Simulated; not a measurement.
# Ta2O3: one candidate structure, part 4 of 4

Where does Ta2O3 go from the start given, structure listed in a database for this formula (C2/m, No. 12)?

DFT PBE, scalar-relativistic, plane waves, PAW. The steps go on from the part before.

### 6 Changed: ecutrho_ratio 8, mp_grid.grid [5, 5, 2]

File input.yaml:

```yaml
crystal:
  lattice:
    - [5.9596143542, -1.4157504192, -0.0082195887]
    - [5.9596143542, 1.4157504192, -0.0082195887]
    - [-3.0781822852, 0.0, 6.9358408547]
  atoms:
    - { symbol: Ta, position: [0.163988966, 0.163988966, 0.8440880958] }
    - { symbol: Ta, position: [0.836011034, 0.836011034, 0.1559119042] }
    - { symbol: Ta, position: [0.3402445458, 0.3402445458, 0.6431441612] }
    - { symbol: Ta, position: [0.6597554542, 0.6597554542, 0.3568558388] }
    - { symbol: O, position: [0.1383424578, 0.1383424578, 0.5555325515] }
    - { symbol: O, position: [0.8616575422, 0.8616575422, 0.4444674485] }
    - { symbol: O, position: [0.1857464396, 0.1857464396, 0.1530974555] }
    - { symbol: O, position: [0.8142535604, 0.8142535604, 0.8469025445] }
    - { symbol: O, position: [0.4732650505, 0.4732650505, 0.2087957268] }
    - { symbol: O, position: [0.5267349495, 0.5267349495, 0.7912042732] }
basis:
  ecutwfc: 420
  ecutrho_ratio: 8
kpoints:
  mp_grid: { grid: [5, 5, 2] }
hamiltonian:
  xc: pbe
scf:
  occupations: { method: gaussian, width: 0.1 }
output:
  forces: true
  eigenvalues: true
  stress: true
```

Launch:

```bash
$ dft run input.yaml --threads 1 --pin off --max-ram 2560MiB --backend cpu --events-out ev --progress --plain --runs-dir out
```

The log of the run (excerpt; [...] marks lines left out):

```text
Warning: RAYON_NUM_THREADS=1 ignored (pool sized by the plan → 1); use --threads N
[...]
Pseudopotentials: kind: paw
Pseudopotential: Ta, paw, valence charge 13, recommended cutoff 420 eV (normal), Ta.paw
Pseudopotential: O, paw, valence charge 6, recommended cutoff 420 eV (normal), O.paw
Functional definition: PBE
[...]
Crystal: 10 atoms, lattice volume = 116.968 Å³
[...]
  atom   5  O      0.06053223    -0.00000000    -0.06362854
  atom   6  O     -0.06053223     0.00000000     0.06362854
  atom   7  O      0.11380916    -0.00000000    -0.06249299
  atom   8  O     -0.11380916     0.00000000     0.06249299
[...]
--- Stress (GPa, compression-positive) ---
       -1.258787       0.000000       0.083813
        0.000000       2.479594      -0.000000
        0.083813      -0.000000      -1.285454
  P = ⅓ Tr σ = -0.0215 GPa (-0.215 kbar)
--- Band table (eV; the first three rows and the last of 18) ---
[...]
```

Run time: 13 s. Hardware: 1 thread of Intel Xeon Platinum 8259CL at 2.50GHz (Skylake/Cascade Lake), shared host; peak memory 0.52 GiB.

| run | ending | energy change | pressure (GPa) | gap (eV) | force (eV/Å) | cycles | time |
| --- | --- | --- | --- | --- | --- | --- | --- |
| step 5 | converged | 0 | 0.0 | 0.04 | 0.00 | - | 13 min |
| variant | converged | +4.7 meV/atom | 0.0 | 0.04 | 0.35 | 8 | 13 s |

Changing the numerical grids and k-point mesh moves the energy by +4.7 meV/atom, and the largest force goes from 0.00 to 0.35 eV/Å. Of the settings changed, the mesh is the one that moves energies this far. The variant is not converged in its settings.

### 7 Results

This closing draws on all 4 parts. Changes of volume or cell count from the first structure of part 1.

Formation energies count from the elements, computed with the same settings in runs not shown here.

| quantity | value |
| --- | --- |
| cell (conventional) | a = 11.919 Å, b = 2.832 Å, c = 7.588 Å, α = 90.00°, β = 114.01°, γ = 90.00° |
| space group | C2/m (No. 12) |
| volume | 11.70 Å³/atom |
| gap on the mesh | 0.04 eV |
| formation energy from the elements | -2.169 eV/atom |

What this shows: The space group stayed C2/m, and from the first guess the volume went from 11.75 to 11.70 Å³/atom. With -2.17 eV/atom it lies under the elements, which doesn't yet make it stable against other compounds of them. Spin-orbit coupling is left out, which matters for the bands of Ta.
